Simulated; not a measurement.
**B₂Ge (triplet): PBE, r2SCAN, PBE0, B3LYP, wB97M-V, B2PLYP over vertical spin and charge gaps, cc-pVTZ**

How well do these functionals follow the top wave-function level for B₂Ge (triplet) over vertical spin and charge gaps?

Program: an electronic-structure code, Gaussian basis. Level of theory: cc-pVTZ, all electrons in the functionals, frozen cores in the correlation of double hybrids and RPA. These are calculated values, not measurements.

To be run: PBE, r2SCAN, PBE0, B3LYP, wB97M-V, B2PLYP, at charge 0, triplet; charge 0, singlet; charge 0, quintet; charge 1, doublet; charge 1, quartet.

8 further runs of the same task are left out: 2 for a known fault of the program, 6 set aside as unsound or not needed.

## Step 1: What is computed

The geometry is a PBE0/def2-TZVP stationary point (not a proven minimum). No spin-orbit coupling is included. The filled d shell of Ge may be among the frozen orbitals whatever the setting's name suggests; the logs give the count.

3 atoms, charge 0, spin multiplicity 3.

Atoms are counted from 1 here; the program's logs count them from 0.

Bond lengths: B1–B2 1.542 Å, B2–Ge3 1.941 Å. Angles: B1–B2–Ge3 180.0°.

Geometry (Å):

```xyz
3
B2Ge
B     0.0000    0.0000   -1.6747
B     0.0000    0.0000   -0.1332
Ge    0.0000    0.0000    1.8079
```

No dispersion term is added; wB97M-V holds VV10 nonlocal correlation. B3LYP takes the VWN-RPA correlation.

The geometry shown and the zero of energy belong to the point charge 0, triplet. The yardstick, UCCSD(T), and other wave-function levels (R restricted, U unrestricted, valence and pair active spaces) come from earlier runs.

## Step 2: PBE, charge 0, triplet

Contents of in.yaml:

```yaml
crystal:
  periodic: [false, false, false]
  atoms:
    - {symbol: B, position_ang: [0.000000, 0.000000, -1.674700]}
    - {symbol: B, position_ang: [0.000000, 0.000000, -0.133200]}
    - {symbol: Ge, position_ang: [0.000000, 0.000000, 1.807900]}
basis:
  gaussian: {orbitals: cc-pVTZ}
magnetization: {spin_polarized: true, initial_magnetization: 2}
hamiltonian: {xc: {name: PBE}}
output: {orbitals: {seedname: orbitals}}
```

Started as:

```
> dft run in.yaml --threads 2 --pin off --events-out ev --progress --plain --max-ram 24576MiB --backend cuda --devices 0, --max-vram 18GiB
```

Log, cut to the lines that bear on the results:

```text
Functional definition: PBE
  name "PBE"
  cite "Perdew, Burke & Ernzerhof, Phys. Rev. Lett. 77, 3865 (1996) doi:10.1103/PhysRevLett.77.3865"
  parent pbe
[...]
781 factors; their error is unknown
[...]
mean field -57855.19641587 eV, -2126.1392526228 hartree, gradient 4.5e-5 eV, S^2 2.077548; 14 other end points of the search recorded, 0 dependent functions left out
reference -57855.19644772 eV, -2126.1392537930 hartree; 22, 20 occupied and 81, 83 virtual orbitals, 781 factors
Total energy: -57855.19644772 eV, -2126.1392537930 hartree
```

Wall time 12 s (1 × H100 (card shared with other runs) with 2 threads of AMD EPYC 7R13, shared host); peak host memory 0.77 GiB.

From the report: ⟨S²⟩ of the determinant 2.078 (pure triplet: 2.00).

## Step 3: PBE, charge 0, singlet

in.yaml: that of step 2 with these lines changed.

```diff
@@ -8,3 +8,3 @@
   gaussian: {orbitals: cc-pVTZ}
-magnetization: {spin_polarized: true, initial_magnetization: 2}
+magnetization: {spin_polarized: true, initial_magnetization: 0}
 hamiltonian: {xc: {name: PBE}}
```

Started as:

```
> dft run in.yaml --threads 1 --pin off --events-out ev --progress --plain --max-ram 4096MiB --backend cpu
```

Log, cut to the lines that bear on the results:

```text
Functional definition: PBE
  name "PBE"
  cite "Perdew, Burke & Ernzerhof, Phys. Rev. Lett. 77, 3865 (1996) doi:10.1103/PhysRevLett.77.3865"
  parent pbe
[...]
781 factors; their error is unknown
[...]
mean field -57855.03110707 eV, -2126.1331776364 hartree, gradient 9.3e-6 eV, S^2 1.058018; 22 other end points of the search recorded, 0 dependent functions left out
reference -57855.03113781 eV, -2126.1331787658 hartree; 21, 21 occupied and 82, 82 virtual orbitals, 781 factors
Total energy: -57855.03113781 eV, -2126.1331787658 hartree
```

Run time: 30 s. Hardware: 1 thread of AMD EPYC 7R13, shared host; peak memory 0.31 GiB.

From the report: ⟨S²⟩ of the determinant 1.058 (pure singlet: 0.00). The determinant is far from a pure spin state, so its energy mixes those of several spin states (harmless only where they are near-degenerate, as at dissociation).

From charge 0, triplet: +3.8 kcal/mol.

## Step 4: PBE, charge 0, quintet

in.yaml: that of step 3 with these lines changed.

```diff
@@ -8,3 +8,3 @@
   gaussian: {orbitals: cc-pVTZ}
-magnetization: {spin_polarized: true, initial_magnetization: 0}
+magnetization: {spin_polarized: true, initial_magnetization: 4}
 hamiltonian: {xc: {name: PBE}}
```

Started as:

```
> dft run in.yaml --threads 2 --pin off --events-out ev --progress --plain --max-ram 24576MiB --backend cuda --devices 0, --max-vram 18GiB
```

Log, cut to the lines that bear on the results:

```text
Functional definition: PBE
  name "PBE"
  cite "Perdew, Burke & Ernzerhof, Phys. Rev. Lett. 77, 3865 (1996) doi:10.1103/PhysRevLett.77.3865"
  parent pbe
[...]
781 factors; their error is unknown
[...]
mean field -57854.15564608 eV, -2126.1010050384 hartree, gradient 3.4e-5 eV, S^2 6.005229; 9 other end points of the search recorded, 0 dependent functions left out
reference -57854.15568057 eV, -2126.1010063057 hartree; 23, 19 occupied and 80, 84 virtual orbitals, 781 factors
Total energy: -57854.15568057 eV, -2126.1010063057 hartree
```

Wall time 14 s (1 × H100 (card shared with other runs) with 2 threads of AMD EPYC 7R13, shared host); peak host memory 0.77 GiB.

From the report: ⟨S²⟩ of the determinant 6.005 (pure quintet: 6.00).

From charge 0, triplet: +24.0 kcal/mol.

## Step 5: PBE, charge 1, doublet

in.yaml: that of step 4 with these lines changed.

```diff
@@ -8,3 +8,4 @@
   gaussian: {orbitals: cc-pVTZ}
-magnetization: {spin_polarized: true, initial_magnetization: 4}
+total_charge: 1
+magnetization: {spin_polarized: true, initial_magnetization: 1}
 hamiltonian: {xc: {name: PBE}}
```

The command is unchanged.

Log, cut to the lines that bear on the results:

```text
Functional definition: PBE
  name "PBE"
  cite "Perdew, Burke & Ernzerhof, Phys. Rev. Lett. 77, 3865 (1996) doi:10.1103/PhysRevLett.77.3865"
  parent pbe
[...]
781 factors; their error is unknown
[...]
mean field -57846.76689956 eV, -2125.8294736119 hartree, gradient 6.7e-6 eV, S^2 1.758684; 13 other end points of the search recorded, 0 dependent functions left out
reference -57846.76693542 eV, -2125.8294749298 hartree; 21, 20 occupied and 82, 83 virtual orbitals, 781 factors
Total energy: -57846.76693542 eV, -2125.8294749298 hartree
```

Run time: 13 s. Hardware: 1 × H100 (card shared with other runs) with 2 threads of AMD EPYC 7R13, shared host; peak host memory 0.78 GiB.

From the report: ⟨S²⟩ of the determinant 1.759 (pure doublet: 0.75). The determinant is far from a pure spin state, so its energy mixes those of several spin states (harmless only where they are near-degenerate, as at dissociation).

From charge 0, triplet: +194.4 kcal/mol.

## Step 6: PBE, charge 1, quartet

in.yaml: that of step 5 with these lines changed.

```diff
@@ -9,3 +9,3 @@
 total_charge: 1
-magnetization: {spin_polarized: true, initial_magnetization: 1}
+magnetization: {spin_polarized: true, initial_magnetization: 3}
 hamiltonian: {xc: {name: PBE}}
```

Launched as before.

Log, cut to the lines that bear on the results:

```text
Functional definition: PBE
  name "PBE"
  cite "Perdew, Burke & Ernzerhof, Phys. Rev. Lett. 77, 3865 (1996) doi:10.1103/PhysRevLett.77.3865"
  parent pbe
[...]
781 factors; their error is unknown
[...]
mean field -57847.12774891 eV, -2125.8427345809 hartree, gradient 1.3e-5 eV, S^2 3.753767; 5 other end points of the search recorded, 0 dependent functions left out
reference -57847.12778677 eV, -2125.8427359722 hartree; 22, 19 occupied and 81, 84 virtual orbitals, 781 factors
Total energy: -57847.12778677 eV, -2125.8427359722 hartree
```

Run time: 8 s. Hardware: 1 × H100 (card shared with other runs) with 2 threads of AMD EPYC 7R13, shared host; peak host memory 0.77 GiB.

From the report: ⟨S²⟩ of the determinant 3.754 (pure quartet: 3.75).

From charge 0, triplet: +186.1 kcal/mol.

## Step 7: r2SCAN, charge 0, triplet

in.yaml: that of step 6 with these lines changed.

```diff
@@ -8,5 +8,3 @@
   gaussian: {orbitals: cc-pVTZ}
-total_charge: 1
-magnetization: {spin_polarized: true, initial_magnetization: 3}
-hamiltonian: {xc: {name: PBE}}
-output: {orbitals: {seedname: orbitals}}
+magnetization: {spin_polarized: true, initial_magnetization: 2}
+hamiltonian: {xc: {name: r2SCAN}}
```

Same command.

Log, cut to the lines that bear on the results:

```text
Functional definition: r2SCAN
  name "r2SCAN"
  cite "Furness, Kaplan, Ning, Perdew & Sun, J. Phys. Chem. Lett. 11, 8208 (2020) doi:10.1021/acs.jpclett.0c02405"
  cite "Furness, Kaplan, Ning, Perdew & Sun, J. Phys. Chem. Lett. 11, 9248 (2020) doi:10.1021/acs.jpclett.0c03077"
  parent r2scan
[...]
781 factors; their error is unknown
[...]
mean field -57864.71920481 eV, -2126.4892086614 hartree, gradient 1.2e-5 eV, S^2 2.269147; 16 other end points of the search recorded, 0 dependent functions left out
reference -57864.71921737 eV, -2126.4892091231 hartree; 22, 20 occupied and 81, 83 virtual orbitals, 781 factors
Total energy: -57864.71921737 eV, -2126.4892091231 hartree
```

Run time: 13 s. Hardware: 1 × H100 (card shared with other runs) with 2 threads of AMD EPYC 7R13, shared host; peak host memory 0.8 GiB.

From the report: ⟨S²⟩ of the determinant 2.269 (pure triplet: 2.00).

## Step 8: r2SCAN, charge 0, singlet

in.yaml: that of step 7 with these lines changed.

```diff
@@ -8,3 +8,3 @@
   gaussian: {orbitals: cc-pVTZ}
-magnetization: {spin_polarized: true, initial_magnetization: 2}
+magnetization: {spin_polarized: true, initial_magnetization: 0}
 hamiltonian: {xc: {name: r2SCAN}}
```

Started as:

```
> dft run in.yaml --threads 1 --pin off --events-out ev --progress --plain --max-ram 4096MiB --backend cpu
```

Log, cut to the lines that bear on the results:

```text
Functional definition: r2SCAN
  name "r2SCAN"
  cite "Furness, Kaplan, Ning, Perdew & Sun, J. Phys. Chem. Lett. 11, 8208 (2020) doi:10.1021/acs.jpclett.0c02405"
  cite "Furness, Kaplan, Ning, Perdew & Sun, J. Phys. Chem. Lett. 11, 9248 (2020) doi:10.1021/acs.jpclett.0c03077"
  parent r2scan
[...]
781 factors; their error is unknown
[...]
mean field -57864.55717794 eV, -2126.4832542836 hartree, gradient 2.0e-5 eV, S^2 1.266863; 23 other end points of the search recorded, 0 dependent functions left out
reference -57864.55719043 eV, -2126.4832547427 hartree; 21, 21 occupied and 82, 82 virtual orbitals, 781 factors
Total energy: -57864.55719043 eV, -2126.4832547427 hartree
```

Run time: 72 s. Hardware: 1 thread of AMD EPYC 7R13, shared host; peak memory 0.31 GiB.

From the report: ⟨S²⟩ of the determinant 1.267 (pure singlet: 0.00). The determinant is far from a pure spin state, so its energy mixes those of several spin states (harmless only where they are near-degenerate, as at dissociation).

From charge 0, triplet: +3.7 kcal/mol.

## Step 9: r2SCAN, charge 0, quintet

in.yaml: that of step 8 with these lines changed.

```diff
@@ -8,3 +8,4 @@
   gaussian: {orbitals: cc-pVTZ}
-magnetization: {spin_polarized: true, initial_magnetization: 0}
+magnetization: {spin_polarized: true, initial_magnetization: 4}
 hamiltonian: {xc: {name: r2SCAN}}
+output: {forces: true}
```

Started as:

```
> dft run in.yaml --threads 2 --pin off --events-out ev --progress --plain --max-ram 24576MiB --backend cuda --devices 0, --max-vram 18GiB
```

Log:

```text
Functional definition: r2SCAN
  name "r2SCAN"
  cite "Furness, Kaplan, Ning, Perdew & Sun, J. Phys. Chem. Lett. 11, 8208 (2020) doi:10.1021/acs.jpclett.0c02405"
  cite "Furness, Kaplan, Ning, Perdew & Sun, J. Phys. Chem. Lett. 11, 9248 (2020) doi:10.1021/acs.jpclett.0c03077"
  parent r2scan
  parameter k0 = 0.174
  parameter k1 = 0.065
  parameter a1 = 4.9479
  exchange = r2scan_x(k0 = k0, k1 = k1, a1 = a1)
  correlation = r2scan_c
781 factors; their error is unknown
mean field evaluation 1: about -57861.1999 eV, gradient 2.0e1 eV
mean field evaluation 2: about -57855.7661 eV, gradient 3.0e1 eV
mean field evaluation 4: about -57863.6707 eV, gradient 4.7e0 eV
mean field evaluation 8: about -57863.8723 eV, gradient 1.3e-1 eV
mean field evaluation 16: about -57863.8597 eV, gradient 5.7e-5 eV
mean field evaluation 32: about -57862.8390 eV, gradient 3.4e-6 eV
mean field evaluation 64: about -57863.4884 eV, gradient 5.8e0 eV
mean field -57863.85972260 eV, -2126.4576232726 hartree, gradient 2.8e-5 eV, S^2 6.010894; 9 other end points of the search recorded, 0 dependent functions left out
the calculation of the forces begins
reference -57863.85973577 eV, -2126.4576237568 hartree; 23, 19 occupied and 80, 84 virtual orbitals, 781 factors
Total energy: -57863.85973577 eV, -2126.4576237568 hartree
Atom 0 at     0.000000     0.000000    -1.674700 Å, force     0.000000     0.000000    -1.177963 eV/Å
Atom 1 at     0.000000     0.000000    -0.133200 Å, force    -0.000000    -0.000000    -0.554973 eV/Å
Atom 2 at     0.000000     0.000000     1.807900 Å, force    -0.000000     0.000000     1.732936 eV/Å
Dipole moment:     0.000000    -0.000000    -0.070384 e Å
```

Run time: 19 s. Hardware: 1 × H100 (card shared with other runs) with 2 threads of AMD EPYC 7R13, shared host; peak host memory 0.79 GiB.

From the report: ⟨S²⟩ of the determinant 6.011 (pure quintet: 6.00).

From charge 0, triplet: +19.8 kcal/mol.

## Step 10: r2SCAN, charge 1, doublet

in.yaml: that of step 9 with these lines changed.

```diff
@@ -8,4 +8,4 @@
   gaussian: {orbitals: cc-pVTZ}
-magnetization: {spin_polarized: true, initial_magnetization: 4}
+total_charge: 1
+magnetization: {spin_polarized: true, initial_magnetization: 1}
 hamiltonian: {xc: {name: r2SCAN}}
-output: {forces: true}
```

The command is unchanged.

Log, cut to the lines that bear on the results:

```text
Functional definition: r2SCAN
  name "r2SCAN"
  cite "Furness, Kaplan, Ning, Perdew & Sun, J. Phys. Chem. Lett. 11, 8208 (2020) doi:10.1021/acs.jpclett.0c02405"
  cite "Furness, Kaplan, Ning, Perdew & Sun, J. Phys. Chem. Lett. 11, 9248 (2020) doi:10.1021/acs.jpclett.0c03077"
  parent r2scan
[...]
781 factors; their error is unknown
[...]
mean field -57856.37691409 eV, -2126.1826351321 hartree, gradient 1.0e-5 eV, S^2 1.761919; 17 other end points of the search recorded, 0 dependent functions left out
reference -57856.37692818 eV, -2126.1826356499 hartree; 21, 20 occupied and 82, 83 virtual orbitals, 781 factors
Total energy: -57856.37692818 eV, -2126.1826356499 hartree
```

Run time: 29 s. Hardware: 1 × H100 (card shared with other runs) with 2 threads of AMD EPYC 7R13, shared host; peak host memory 0.8 GiB.

From the report: ⟨S²⟩ of the determinant 1.762 (pure doublet: 0.75). The determinant is far from a pure spin state, so its energy mixes those of several spin states (harmless only where they are near-degenerate, as at dissociation).

From charge 0, triplet: +192.4 kcal/mol.

## Step 11: r2SCAN, charge 1, quartet

in.yaml: that of step 10 with these lines changed.

```diff
@@ -9,3 +9,3 @@
 total_charge: 1
-magnetization: {spin_polarized: true, initial_magnetization: 1}
+magnetization: {spin_polarized: true, initial_magnetization: 3}
 hamiltonian: {xc: {name: r2SCAN}}
```

Same command.

Log, cut to the lines that bear on the results:

```text
Functional definition: r2SCAN
  name "r2SCAN"
  cite "Furness, Kaplan, Ning, Perdew & Sun, J. Phys. Chem. Lett. 11, 8208 (2020) doi:10.1021/acs.jpclett.0c02405"
  cite "Furness, Kaplan, Ning, Perdew & Sun, J. Phys. Chem. Lett. 11, 9248 (2020) doi:10.1021/acs.jpclett.0c03077"
  parent r2scan
[...]
781 factors; their error is unknown
[...]
mean field -57856.65365674 eV, -2126.1928052367 hartree, gradient 4.5e-5 eV, S^2 3.757823; 5 other end points of the search recorded, 0 dependent functions left out
reference -57856.65367137 eV, -2126.1928057746 hartree; 22, 19 occupied and 81, 84 virtual orbitals, 781 factors
Total energy: -57856.65367137 eV, -2126.1928057746 hartree
```

Run time: 9 s. Hardware: 1 × H100 (card shared with other runs) with 2 threads of AMD EPYC 7R13, shared host; peak host memory 0.79 GiB.

From the report: ⟨S²⟩ of the determinant 3.758 (pure quartet: 3.75).

From charge 0, triplet: +186.0 kcal/mol.

## Step 12: PBE0, charge 0, triplet

in.yaml: that of step 11 with these lines changed.

```diff
@@ -8,4 +8,4 @@
   gaussian: {orbitals: cc-pVTZ}
-total_charge: 1
-magnetization: {spin_polarized: true, initial_magnetization: 3}
-hamiltonian: {xc: {name: r2SCAN}}
+magnetization: {spin_polarized: true, initial_magnetization: 2}
+hamiltonian: {xc: {name: PBE0}}
+output: {orbitals: {seedname: orbitals}}
```

The command is unchanged.

Log, cut to the lines that bear on the results:

```text
Functional definition: PBE0
  name "PBE0"
  cite "Adamo & Barone, J. Chem. Phys. 110, 6158 (1999) doi:10.1063/1.478522"
  cite "Perdew, Burke & Ernzerhof, Phys. Rev. Lett. 77, 3865 (1996) doi:10.1103/PhysRevLett.77.3865"
  parent pbe
[...]
838 factors; their error is unknown
[...]
mean field -57856.66370618 eV, -2126.1931745468 hartree, gradient 2.3e-5 eV, S^2 2.279294; 11 other end points of the search recorded, 0 dependent functions left out
reference -57856.66373105 eV, -2126.1931754609 hartree; 22, 20 occupied and 81, 83 virtual orbitals, 838 factors
Total energy: -57856.66373105 eV, -2126.1931754609 hartree
```

Run time: 10 s. Hardware: 1 × H100 (card shared with other runs) with 2 threads of AMD EPYC 7R13, shared host; peak host memory 0.78 GiB.

From the report: ⟨S²⟩ of the determinant 2.279 (pure triplet: 2.00).

## Step 13: PBE0, charge 0, singlet

in.yaml: that of step 12 with these lines changed.

```diff
@@ -8,3 +8,3 @@
   gaussian: {orbitals: cc-pVTZ}
-magnetization: {spin_polarized: true, initial_magnetization: 2}
+magnetization: {spin_polarized: true, initial_magnetization: 0}
 hamiltonian: {xc: {name: PBE0}}
```

Started as:

```
> dft run in.yaml --threads 1 --pin off --events-out ev --progress --plain --max-ram 4096MiB --backend cpu
```

Log, cut to the lines that bear on the results:

```text
Functional definition: PBE0
  name "PBE0"
  cite "Adamo & Barone, J. Chem. Phys. 110, 6158 (1999) doi:10.1063/1.478522"
  cite "Perdew, Burke & Ernzerhof, Phys. Rev. Lett. 77, 3865 (1996) doi:10.1103/PhysRevLett.77.3865"
  parent pbe
[...]
838 factors; their error is unknown
[...]
mean field -57856.48010571 eV, -2126.1864273540 hartree, gradient 6.0e-6 eV, S^2 1.240885; 17 other end points of the search recorded, 0 dependent functions left out
reference -57856.48012963 eV, -2126.1864282332 hartree; 21, 21 occupied and 82, 82 virtual orbitals, 838 factors
Total energy: -57856.48012963 eV, -2126.1864282332 hartree
```

Wall time 38 s (1 thread of AMD EPYC 7R13, shared host); peak memory 0.34 GiB.

From the report: ⟨S²⟩ of the determinant 1.241 (pure singlet: 0.00). The determinant is far from a pure spin state, so its energy mixes those of several spin states (harmless only where they are near-degenerate, as at dissociation).

From charge 0, triplet: +4.2 kcal/mol.

## Step 14: PBE0, charge 0, quintet

in.yaml: that of step 13 with these lines changed.

```diff
@@ -8,4 +8,4 @@
   gaussian: {orbitals: cc-pVTZ}
-magnetization: {spin_polarized: true, initial_magnetization: 0}
+magnetization: {spin_polarized: true, initial_magnetization: 4}
 hamiltonian: {xc: {name: PBE0}}
-output: {orbitals: {seedname: orbitals}}
+output: {forces: true, orbitals: {seedname: orbitals}}
```

Started as:

```
> dft run in.yaml --threads 2 --pin off --events-out ev --progress --plain --max-ram 24576MiB --backend cuda --devices 0, --max-vram 18GiB
```

Log, cut to the lines that bear on the results:

```text
Functional definition: PBE0
  name "PBE0"
  cite "Adamo & Barone, J. Chem. Phys. 110, 6158 (1999) doi:10.1063/1.478522"
  cite "Perdew, Burke & Ernzerhof, Phys. Rev. Lett. 77, 3865 (1996) doi:10.1103/PhysRevLett.77.3865"
  parent pbe
[...]
838 factors; their error is unknown
[...]
mean field -57855.85618744 eV, -2126.1634987808 hartree, gradient 1.6e-5 eV, S^2 6.006566; 2 other end points of the search recorded, 0 dependent functions left out
[...]
reference -57855.85621373 eV, -2126.1634997466 hartree; 23, 19 occupied and 80, 84 virtual orbitals, 838 factors
Total energy: -57855.85621373 eV, -2126.1634997466 hartree
Atom 0 at     0.000000     0.000000    -1.674700 Å, force    -0.000000    -0.000000    -0.952053 eV/Å
Atom 1 at     0.000000     0.000000    -0.133200 Å, force     0.000000    -0.000000    -0.857199 eV/Å
Atom 2 at     0.000000     0.000000     1.807900 Å, force    -0.000000     0.000000     1.809252 eV/Å
Dipole moment:     0.000000    -0.000000    -0.037024 e Å
```

Wall time 8.5 s (1 × H100 (card shared with other runs) with 2 threads of AMD EPYC 7R13, shared host); peak host memory 0.78 GiB.

From the report: ⟨S²⟩ of the determinant 6.007 (pure quintet: 6.00).

From charge 0, triplet: +18.6 kcal/mol.

## Step 15: PBE0, charge 1, doublet

in.yaml: that of step 14 with these lines changed.

```diff
@@ -8,4 +8,5 @@
   gaussian: {orbitals: cc-pVTZ}
-magnetization: {spin_polarized: true, initial_magnetization: 4}
+total_charge: 1
+magnetization: {spin_polarized: true, initial_magnetization: 1}
 hamiltonian: {xc: {name: PBE0}}
-output: {forces: true, orbitals: {seedname: orbitals}}
+output: {orbitals: {seedname: orbitals}}
```

Launched as before.

Log, cut to the lines that bear on the results:

```text
Functional definition: PBE0
  name "PBE0"
  cite "Adamo & Barone, J. Chem. Phys. 110, 6158 (1999) doi:10.1063/1.478522"
  cite "Perdew, Burke & Ernzerhof, Phys. Rev. Lett. 77, 3865 (1996) doi:10.1103/PhysRevLett.77.3865"
  parent pbe
[...]
838 factors; their error is unknown
[...]
mean field -57848.37757505 eV, -2125.8886648444 hartree, gradient 8.5e-6 eV, S^2 1.760452; 9 other end points of the search recorded, 0 dependent functions left out
reference -57848.37760225 eV, -2125.8886658441 hartree; 21, 20 occupied and 82, 83 virtual orbitals, 838 factors
Total energy: -57848.37760225 eV, -2125.8886658441 hartree
```

It took 19 s on 1 × H100 (card shared with other runs) with 2 threads of AMD EPYC 7R13, shared host; peak host memory 0.79 GiB.

From the report: ⟨S²⟩ of the determinant 1.760 (pure doublet: 0.75). The determinant is far from a pure spin state, so its energy mixes those of several spin states (harmless only where they are near-degenerate, as at dissociation).

From charge 0, triplet: +191.1 kcal/mol.

[end of part 1 of 3]
